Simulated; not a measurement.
# BP: a listed cell, distorted in several ways

How do energy, forces, pressure and gap of BP change under further strains and shifts, swapped elements, distortions that keep the symmetry? Each case is one self-consistent run.

Method: DFT PBEsol, scalar-relativistic, plane waves, PAW.

## 1. The structure to begin with

It takes space group P6_3mc (No. 186, hexagonal). The conventional cell has a = 3.188 Å, b = 3.188 Å, c = 5.290 Å, α = 90.00°, β = 90.00°, γ = 120.00°. Around B (site symmetry 3m) lie 4 P at 1.96 to 1.98 Å. P (site symmetry 3m) is surrounded by 4 B at 1.96 to 1.98 Å.

Structure file:

```
CELL_PARAMETERS angstrom
3.18832 0.00000 0.00000
-1.59416 2.76116 0.00000
0.00000 0.00000 5.29007
ATOMIC_POSITIONS crystal
B 0.66667 0.33333 0.50041
B 0.33333 0.66667 0.00041
P 0.66667 0.33333 0.87459
P 0.33333 0.66667 0.37459
```

The structure comes from the Materials Project (structure only).

## 2. A distortion that keeps the symmetry

The change: strain xx, yy, zz, yz, xz, xy = +2.1, +2.1, +5.1, +0.0, +0.0, +0.0 %; atoms moved by 0.10 Å root mean square, at most 0.10 Å.

Input file input.yaml:

```yaml
crystal:
  lattice:
    - [3.2547920171, 0.0, 0.0]
    - [-1.6273960086, 2.8187325709, 0.0]
    - [0.0, 0.0, 5.559073769]
  atoms:
    - { symbol: B, position: [0.66666667, 0.33333333, 0.5193106689] }
    - { symbol: B, position: [0.33333333, 0.66666667, 0.0193106689] }
    - { symbol: P, position: [0.66666667, 0.33333333, 0.8556893311] }
    - { symbol: P, position: [0.33333333, 0.66666667, 0.3556893311] }
basis:
  ecutwfc: 420
kpoints:
  mp_grid: { grid: [12, 12, 6] }
hamiltonian:
  xc: pbesol
scf:
  occupations: { method: gaussian, width: 0.02 }
output:
  forces: true
  stress: true
  eigenvalues: true
  populations: true
```

Launch:

```
$ dft run input.yaml --threads 1 --pin off --max-ram 1331MiB --backend cpu --events-out ev --progress --plain --runs-dir out
```

The program printed, shortened:

```text
Warning: RAYON_NUM_THREADS=1 ignored (pool sized by the plan → 1); use --threads N
[...]
Pseudopotentials: kind: paw
Pseudopotential: B, paw, valence charge 3, recommended cutoff 420 eV (normal), B.paw
Pseudopotential: P, paw, valence charge 5, recommended cutoff 420 eV (normal), P.paw
Functional definition: PBEsol
[...]
Crystal: 4 atoms, lattice volume = 51.001 Å³
Basis set: ecut = 420 eV, 1015 PW (Γ), exchange–correlation on 48×48×80 points (8 copies of the dense FFT grid, shifted against one another)
Bands: 12, of which v1, the nominal top of the filled ones, is band 8 counted from 1 (7 counted from 0)
Symmetry: 12 space group operations
Space group: P63mc (ITA 186), of the structure as read, at distance tolerance 3.7e-5 Å
k-points: 76 of 864 (time reversal used)
[...]
SCF iter   1: F=—  HF=-1786.157219 eV  |F-HF|=—  |Δ(HF+E_count)|=         —  Δρ=4.45e-3  dr2=1.22e-2  ethr=1.77e-3  ⟨swp⟩=6.2  Hψ=6661  notcnv=0
[...]
SCF iter   6: F=-1786.154064 eV  HF=-1786.154064 eV  |F-HF|=2.49e-8  |Δ(HF+E_count)|=   1.81e-7  Δρ=8.22e-6  dr2=3.77e-8  ethr=6.25e-10  ⟨swp⟩=6.2  Hψ=4656  notcnv=0
[...]
SCF converged after 6 iterations
Free energy (F): -1786.154064 eV
[...]
E sigma→0 (E₀):  -1786.154013 eV
Entropy (-TS):   -0.000101 eV (-0.025 meV/atom)
Fermi energy:    8.744295 eV
[...]
--- Forces (eV/Å), atoms counted from 1 ---
  atom   1  B      0.00000000    -0.00000000    -3.72050529
  atom   2  B     -0.00000000     0.00000000    -3.72050529
  atom   3  P      0.00000000    -0.00000000     3.72051750
  atom   4  P     -0.00000000     0.00000000     3.72051750
[...]
--- Stress (GPa, compression-positive) ---
      -12.736604      -0.000000       0.000000
       -0.000000     -12.736604      -0.000000
        0.000000      -0.000000     -12.813557
  P = ⅓ Tr σ = -12.7623 GPa (-127.623 kbar)
--- Band table (eV; the first three rows and the last of 76) ---
  k-point 0: bands = ["-6.6883", "-3.7003", "-1.1928", "6.2558", "6.8282", "6.8282", "9.2879", "9.2879", "10.6618", "10.6618", "11.7925", "12.0327"]
[...]
--- Löwdin populations: 4 sites ---
  site symbol       q [e]
     0      B      3.6048
     1      B      3.6048
     2      P      4.3345
     3      P      4.3345
  spilling = 0.007589 (of n_electrons = 16.000000)
```

Wall time 13 s (1 thread of an x86-64 CPU, shared host); peak memory 0.36 GiB.

Per atom:

| atom | Löwdin electrons |
| --- | --- |
| B1 | 3.60 |
| B2 | 3.60 |
| P3 | 4.33 |
| P4 | 4.33 |

## 3. Again, with occupations.method tetrahedron, chi_scale 0.0, width left out

input.yaml: that of step 2 with these lines changed.

```diff
@@ -17,7 +17,7 @@
 scf:
-  occupations: { method: gaussian, width: 0.02 }
+  occupations: { method: tetrahedron }
+  initial_density: { chi_scale: 0.0 }
 output:
   forces: true
+  eigenvalues: true
   stress: true
-  eigenvalues: true
-  populations: true
```

Launch:

```
$ dft run input.yaml --threads 1 --pin off --max-ram 1331MiB --backend cpu --events-out ev --progress --plain --runs-dir out
```

The program printed, shortened:

```text
Warning: output.forces, output.stress, relax.cell or npt_langevin: where a Kohn–Sham band that disperses or a degenerate level is filled in part under the method tetrahedron, the forces or the stress that this run publishes need not agree with its energy (scf.occupations.method in the [...]
Warning: RAYON_NUM_THREADS=1 ignored (pool sized by the plan → 1); use --threads N
[...]
Pseudopotentials: kind: paw
Pseudopotential: B, paw, valence charge 3, recommended cutoff 420 eV (normal), B.paw
Pseudopotential: P, paw, valence charge 5, recommended cutoff 420 eV (normal), P.paw
Functional definition: PBEsol
[...]
Crystal: 4 atoms, lattice volume = 51.001 Å³
Basis set: ecut = 420 eV, 1015 PW (Γ), exchange–correlation on 48×48×80 points (8 copies of the dense FFT grid, shifted against one another)
Bands: 12, of which v1, the nominal top of the filled ones, is band 8 counted from 1 (7 counted from 0)
Symmetry: 12 space group operations
Space group: P63mc (ITA 186), of the structure as read, at distance tolerance 3.7e-5 Å
[...]
SCF converged after 7 iterations
Stability not checked: this state was not tested for a lower state beside it, because cold or Methfessel-Paxton smearing, or corrected tetrahedra, fill the levels in a way that the test cannot read (fill_not_monotonic; see scf.lower_state_search)
Free energy (F): -1786.152636 eV
[...]
E sigma→0 (E₀):  -1786.152636 eV
Entropy (-TS):   -0.000033 eV (-0.008 meV/atom)
Fermi energy:    8.893512 eV
[...]
--- Forces (eV/Å), atoms counted from 1 ---
  atom   1  B      0.00000000     0.00000000    -3.78323271
  atom   2  B     -0.00000000    -0.00000000    -3.78323271
  atom   3  P      0.00000000    -0.00000000     3.78324505
  atom   4  P     -0.00000000     0.00000000     3.78324505
[...]
--- Stress (GPa, compression-positive) ---
      -12.530099      -0.000000      -0.000000
       -0.000000     -12.530099       0.000000
        0.000000       0.000000     -12.774023
  P = ⅓ Tr σ = -12.6114 GPa (-126.114 kbar)
--- Band table (eV; the first three rows and the last of 76) ---
  k-point 0: bands = ["-6.6854", "-3.6956", "-1.1927", "6.2573", "6.8327", "6.8327", "9.2947", "9.2947", "10.6635", "10.6635", "11.7973", "12.0354"]
[...]
```

Wall time 10 s (1 thread of an x86-64 CPU, shared host); peak memory 0.35 GiB.

| run | ending | energy change | pressure (GPa) | gap (eV) | force (eV/Å) | cycles | time |
| --- | --- | --- | --- | --- | --- | --- | --- |
| step 2 | converged | 0 | -12.8 | 0.00 | 3.72 | 6 | 13 s |
| variant | converged | +0.3 meV/atom (σ→0) | -12.6 | 0.00 | 3.78 | 7 | 10 s |

Changing the smearing and start moves the energy by +0.3 meV/atom (σ→0 values), and the largest force goes from 3.72 to 3.78 eV/Å. Cost: 7 SCF cycles against 6.

## 4. One element swapped, cell strained: P → Bi, probe on a coarse mesh

The change: Bi takes all sites of P, and lengths are scaled by 1.129 as a first guess of the size; strain xx, yy, zz, yz, xz, xy = +1.4, +1.4, +7.4, +0.0, +0.0, +0.0 %; atoms moved by 0.06 Å root mean square, at most 0.06 Å.

Input file input.yaml:

```yaml
crystal:
  lattice:
    - [3.6502424779, 0.0, 0.0]
    - [-1.825121239, 3.1612027159, 0.0]
    - [0.0, 0.0, 6.4147902469]
  atoms:
    - { symbol: B, position: [0.66666667, 0.33333333, 0.4890653426] }
    - { symbol: B, position: [0.33333333, 0.66666667, -0.0109346574] }
    - { symbol: Bi, position: [0.66666667, 0.33333333, 0.8859346574] }
    - { symbol: Bi, position: [0.33333333, 0.66666667, 0.3859346574] }
basis:
  ecutwfc: 420
kpoints:
  mp_grid: { grid: [6, 6, 4] }
hamiltonian:
  xc: pbesol
scf:
  occupations: { method: gaussian, width: 0.1 }
output:
  forces: true
  stress: true
  eigenvalues: true
```

Launch:

```
$ dft run input.yaml --threads 1 --pin off --max-ram 1331MiB --backend cpu --events-out ev --progress --plain --runs-dir out
```

The program printed, shortened:

```text
[...]
SCF converged after 6 iterations
Free energy (F): -24785.430449 eV
[...]
E sigma→0 (E₀):  -24785.430446 eV
Entropy (-TS):   -0.000006 eV (-0.001 meV/atom)
Fermi energy:    12.627765 eV
[...]
--- Forces (eV/Å), atoms counted from 1 ---
  atom   1  B     -0.00000000    -0.00000000     1.70014108
  atom   2  B      0.00000000     0.00000000     1.70014108
  atom   3  Bi     0.00000000    -0.00000000    -1.70014159
  atom   4  Bi    -0.00000000     0.00000000    -1.70014159
[...]
--- Stress (GPa, compression-positive) ---
       19.407848      -0.000000       0.000000
       -0.000000      19.407848      -0.000000
        0.000000       0.000000      -3.311371
  P = ⅓ Tr σ = 11.8348 GPa (118.348 kbar)
--- Band table (eV; the first three rows and the last of 21) ---
  k-point 0: bands = ["-11.2072", "-11.2072", "-11.1966", "-11.1966", "-11.1677", "-11.1632", "-11.0565", "-11.0565", "-11.0186", "-11.0186", "-2.9625", "-1.1147", "4.3348", "10.7193", "10.7193", "12.0360", "12.0360", "12.4042", "12.9019", "13.1925", "15.0762", "15.6348"]
[...]
```

Run time: 7.6 s. Hardware: 1 thread of an x86-64 CPU, shared host; peak memory 0.37 GiB.

## 5. Substitution of an element, cell strained: P → Bi

input.yaml: that of step 4 with these lines changed.

```diff
@@ -13,3 +13,3 @@
 kpoints:
-  mp_grid: { grid: [6, 6, 4] }
+  mp_grid: { grid: [12, 12, 6] }
 hamiltonian:
@@ -17,3 +17,3 @@
 scf:
-  occupations: { method: gaussian, width: 0.1 }
+  occupations: { method: gaussian, width: 0.02 }
 output:
```

Launch:

```
$ dft run input.yaml --threads 1 --pin off --max-ram 1331MiB --backend cpu --events-out ev --progress --plain --runs-dir out
```

The program printed, shortened:

```text
Warning: RAYON_NUM_THREADS=1 ignored (pool sized by the plan → 1); use --threads N
[...]
Pseudopotentials: kind: paw
Pseudopotential: B, paw, valence charge 3, recommended cutoff 420 eV (normal), B.paw
Pseudopotential: Bi, paw, valence charge 15, recommended cutoff 420 eV (normal), Bi.paw
Functional definition: PBEsol
[...]
Crystal: 4 atoms, lattice volume = 74.021 Å³
Basis set: ecut = 420 eV, 1437 PW (Γ), exchange–correlation on 50×50×90 points (8 copies of the dense FFT grid, shifted against one another)
Bands: 22, of which v1, the nominal top of the filled ones, is band 18 counted from 1 (17 counted from 0)
Symmetry: 12 space group operations
Space group: P63mc (ITA 186), of the structure as read, at distance tolerance 4.2e-5 Å
k-points: 76 of 864 (time reversal used)
[...]
SCF iter   1: F=—  HF=-24785.483406 eV  |F-HF|=—  |Δ(HF+E_count)|=         —  Δρ=6.56e-3  dr2=5.02e-2  ethr=1.77e-3  ⟨swp⟩=6.4  Hψ=8697  notcnv=0
[...]
SCF iter   6: F=-24785.468729 eV  HF=-24785.468729 eV  |F-HF|=3.10e-9  |Δ(HF+E_count)|=   3.30e-7  Δρ=3.08e-6  dr2=6.13e-9  ethr=2.78e-10  ⟨swp⟩=6.1  Hψ=8005  notcnv=0
[...]
SCF converged after 6 iterations
Free energy (F): -24785.468729 eV
[...]
E sigma→0 (E₀):  -24785.468729 eV
Fermi energy:    12.604382 eV
[...]
--- Forces (eV/Å), atoms counted from 1 ---
  atom   1  B      0.00000000    -0.00000000     1.69121880
  atom   2  B     -0.00000000     0.00000000     1.69121880
  atom   3  Bi    -0.00000000    -0.00000000    -1.69121810
  atom   4  Bi     0.00000000     0.00000000    -1.69121810
[...]
--- Stress (GPa, compression-positive) ---
       19.290649      -0.000000       0.000000
       -0.000000      19.290649      -0.000000
        0.000000       0.000000      -2.877407
  P = ⅓ Tr σ = 11.9013 GPa (119.013 kbar)
--- Band table (eV; the first three rows and the last of 76) ---
[... band rows left out ...]
[...]
```

It took 21 s on 1 thread of an x86-64 CPU, shared host; peak memory 0.44 GiB.

## 6. Strain and moves within a subgroup

What differs from the listed cell: strain xx, yy, zz, yz, xz, xy = +2.5, +4.2, -2.6, +1.7, -1.0, -1.5 %; atoms moved by 0.15 Å root mean square, at most 0.16 Å.

Input file input.yaml:

```yaml
crystal:
  lattice:
    - [3.2680554102, -0.0476334356, -0.0310223111]
    - [-1.6752794704, 2.9016657743, 0.0620367409]
    - [-0.0514724154, 0.089137739, 5.1506271917]
  atoms:
    - { symbol: B, position: [0.6986318125, 0.3373665848, 0.4829339873] }
    - { symbol: B, position: [0.3013681875, 0.6387347824, -0.0170660127] }
    - { symbol: P, position: [0.7141898519, 0.3690442374, 0.8920660127] }
    - { symbol: P, position: [0.2858101481, 0.6548543954, 0.3920660127] }
basis:
  ecutwfc: 420
kpoints:
  mp_grid: { grid: [12, 12, 6] }
hamiltonian:
  xc: pbesol
scf:
  occupations: { method: gaussian, width: 0.02 }
output:
  forces: true
  stress: true
  eigenvalues: true
```

Launch:

```
$ dft run input.yaml --threads 1 --pin off --max-ram 1331MiB --backend cpu --events-out ev --progress --plain --runs-dir out
```

The program printed, shortened:

```text
Warning: the atoms were moved onto the symmetric positions of the space group found under crystal.symmetry.tolerance 1.0e-5 (fractional; no operation is sought that the atoms, as they stand in a round, miss by more than twice it, and no atom is moved by as much as it), and the run uses [...]
Warning: RAYON_NUM_THREADS=1 ignored (pool sized by the plan → 1); use --threads N
[...]
Pseudopotentials: kind: paw
Pseudopotential: B, paw, valence charge 3, recommended cutoff 420 eV (normal), B.paw
Pseudopotential: P, paw, valence charge 5, recommended cutoff 420 eV (normal), P.paw
Functional definition: PBEsol
[...]
Crystal: 4 atoms, lattice volume = 48.413 Å³
Basis set: ecut = 420 eV, 965 PW (Γ), exchange–correlation on 48×48×72 points (8 copies of the dense FFT grid, shifted against one another)
Bands: 12, of which v1, the nominal top of the filled ones, is band 8 counted from 1 (7 counted from 0)
Symmetry: 2 space group operations
Space group: Cc (ITA 9), of the structure as read, at distance tolerance 3.6e-5 Å
k-points: 242 of 864 (time reversal used)
[...]
SCF iter   1: F=—  HF=-1785.170657 eV  |F-HF|=—  |Δ(HF+E_count)|=         —  Δρ=3.75e-3  dr2=7.31e-3  ethr=1.77e-3  ⟨swp⟩=6.6  Hψ=22029  notcnv=0
[...]
SCF iter   6: F=-1785.170137 eV  HF=-1785.170137 eV  |F-HF|=3.39e-9  |Δ(HF+E_count)|=   3.95e-9  Δρ=3.41e-6  dr2=6.10e-9  ethr=3.78e-10  ⟨swp⟩=3.4  Hψ=15166  notcnv=0
[...]
SCF converged after 6 iterations
Free energy (F): -1785.170137 eV
[...]
E sigma→0 (E₀):  -1785.170137 eV
Entropy (-TS):   -0.000000 eV (-0.000 meV/atom)
Fermi energy:    9.357735 eV
[...]
--- Forces (eV/Å), atoms counted from 1 ---
  atom   1  B     -5.29652651    -2.37401104     2.99826800
  atom   2  B      4.70421714     3.39992070     2.99826830
  atom   3  P     -4.90008146    -3.51300962    -2.99827521
  atom   4  P      5.49239655     2.48709005    -2.99827489
[...]
--- Stress (GPa, compression-positive) ---
       14.083719      20.873207       1.966349
       20.873207     -10.018587      -3.405815
        1.966349      -3.405815       3.216870
  P = ⅓ Tr σ = 2.4273 GPa (24.273 kbar)
--- Band table (eV; the first three rows and the last of 242) ---
  k-point 0: bands = ["-6.6014", "-3.2024", "0.3268", "5.2364", "6.9131", "7.7568", "9.4229", "9.9076", "10.4787", "10.5466", "12.0491", "12.3923"]
[...]
```

Wall time 28 s (1 thread, shared host); peak memory 0.47 GiB.

## 7. Strain and moves within a subgroup

What differs from the listed cell: strain xx, yy, zz, yz, xz, xy = -2.8, -2.0, -0.9, +0.2, +0.1, +0.7 %; atoms moved by 0.15 Å root mean square, at most 0.15 Å.

Input file input.yaml:

```yaml
crystal:
  lattice:
    - [3.0995529288, 0.0227008073, 0.0029013672]
    - [-1.5301169886, 2.6956379275, 0.0028843413]
    - [0.0048139669, 0.0083054154, 5.2438911881]
  atoms:
    - { symbol: B, position: [0.6489318541, 0.2987170639, 0.4791937183] }
    - { symbol: B, position: [0.2987170639, 0.6489318541, -0.0208062817] }
    - { symbol: P, position: [0.7038721353, 0.3484789467, 0.8958062817] }
    - { symbol: P, position: [0.3484789467, 0.7038721353, 0.3958062817] }
basis:
  ecutwfc: 420
kpoints:
  mp_grid: { grid: [12, 12, 6] }
hamiltonian:
  xc: pbesol
scf:
  occupations: { method: gaussian, width: 0.02 }
output:
  forces: true
  stress: true
  eigenvalues: true
```

Launch:

```
$ dft run input.yaml --threads 1 --pin off --max-ram 1331MiB --backend cpu --events-out ev --progress --plain --runs-dir out
```

The program printed, shortened:

```text
Warning: 1 symmetry operations that the atoms keep within the bar at which the run's group was sought (crystal.symmetry.tolerance 1.0e-5, or twice it) were not taken beside the 1 unitary ones that the detection took (of a slab, those that keep its plane). If the more symmetric cell is [...]
Warning: RAYON_NUM_THREADS=1 ignored (pool sized by the plan → 1); use --threads N
[...]
Pseudopotentials: kind: paw
Pseudopotential: B, paw, valence charge 3, recommended cutoff 420 eV (normal), B.paw
Pseudopotential: P, paw, valence charge 5, recommended cutoff 420 eV (normal), P.paw
Functional definition: PBEsol
[...]
Crystal: 4 atoms, lattice volume = 43.996 Å³
Basis set: ecut = 420 eV, 873 PW (Γ), exchange–correlation on 48×48×72 points (8 copies of the dense FFT grid, shifted against one another)
Bands: 12, of which v1, the nominal top of the filled ones, is band 8 counted from 1 (7 counted from 0)
Symmetry: 1 space group operations
Space group: P1 (ITA 1), of the structure as read, at distance tolerance 3.5e-5 Å
k-points: 436 of 864 (time reversal used)
[...]
SCF iter   1: F=—  HF=-1785.056836 eV  |F-HF|=—  |Δ(HF+E_count)|=         —  Δρ=4.80e-3  dr2=9.95e-3  ethr=1.77e-3  ⟨swp⟩=6.6  Hψ=39762  notcnv=0
[...]
SCF iter   6: F=-1785.054965 eV  HF=-1785.054965 eV  |F-HF|=2.92e-9  |Δ(HF+E_count)|=   7.61e-9  Δρ=2.22e-6  dr2=3.90e-9  ethr=3.45e-10  ⟨swp⟩=3.2  Hψ=26698  notcnv=0
[...]
SCF converged after 6 iterations
Free energy (F): -1785.054965 eV
[...]
E sigma→0 (E₀):  -1785.054928 eV
Entropy (-TS):   -0.000074 eV (-0.018 meV/atom)
Fermi energy:    11.044706 eV
[...]
--- Forces (eV/Å), atoms counted from 1 ---
  atom   1  B      0.12123161     6.86597845     3.43672750
  atom   2  B      5.88535006     3.53792465     3.43661065
  atom   3  P     -5.95525984    -3.49757231    -3.43665708
  atom   4  P     -0.05132643    -6.90634102    -3.43666795
[...]
--- Stress (GPa, compression-positive) ---
       25.227600      10.268842       5.675858
       10.268842      37.086177       9.832430
        5.675858       9.832427       0.270563
  P = ⅓ Tr σ = 20.8614 GPa (208.614 kbar)
--- Band table (eV; the first three rows and the last of 436) ---
  k-point 0: bands = ["-6.1158", "-3.0709", "1.0864", "6.9223", "7.5653", "9.6028", "10.4955", "11.7379", "12.2264", "12.5707", "13.2918", "13.7430"]
[...]
```

Wall time 45 s (1 thread of an x86-64 CPU, shared host); peak memory 0.57 GiB.

Sizes of the forces (eV/Å): B1 7.68, B2 7.68, P3 7.71, P4 7.71.

## 8. Summary of results

```
step                                               case  energy (meV/atom)  pressure (GPa)  largest force (eV/Å)  gap on the mesh (eV)
   2               a distortion that keeps the symmetry               +0.0           -12.8                  3.72                  0.00
   5  substitution of an element, cell strained: P → Bi                n/a            11.9                  1.69                  0.41
   6                 strain and moves within a subgroup             +246.0             2.4                  6.73                  0.00
   7                 strain and moves within a subgroup             +274.8            20.9                  7.71                  0.00
```

Energies are counted from step 2, with the smearing taken to zero. Other atoms or functionals have another zero of energy (n/a). A gap of 0.00 means none on the mesh at this level.

The distorted cells of the listed formula and level show no gap on the mesh. Spin-orbit coupling is left out, which matters for the bands of Bi.

The gaps are Kohn-Sham values of a semilocal functional, not quasiparticle or optical gaps.
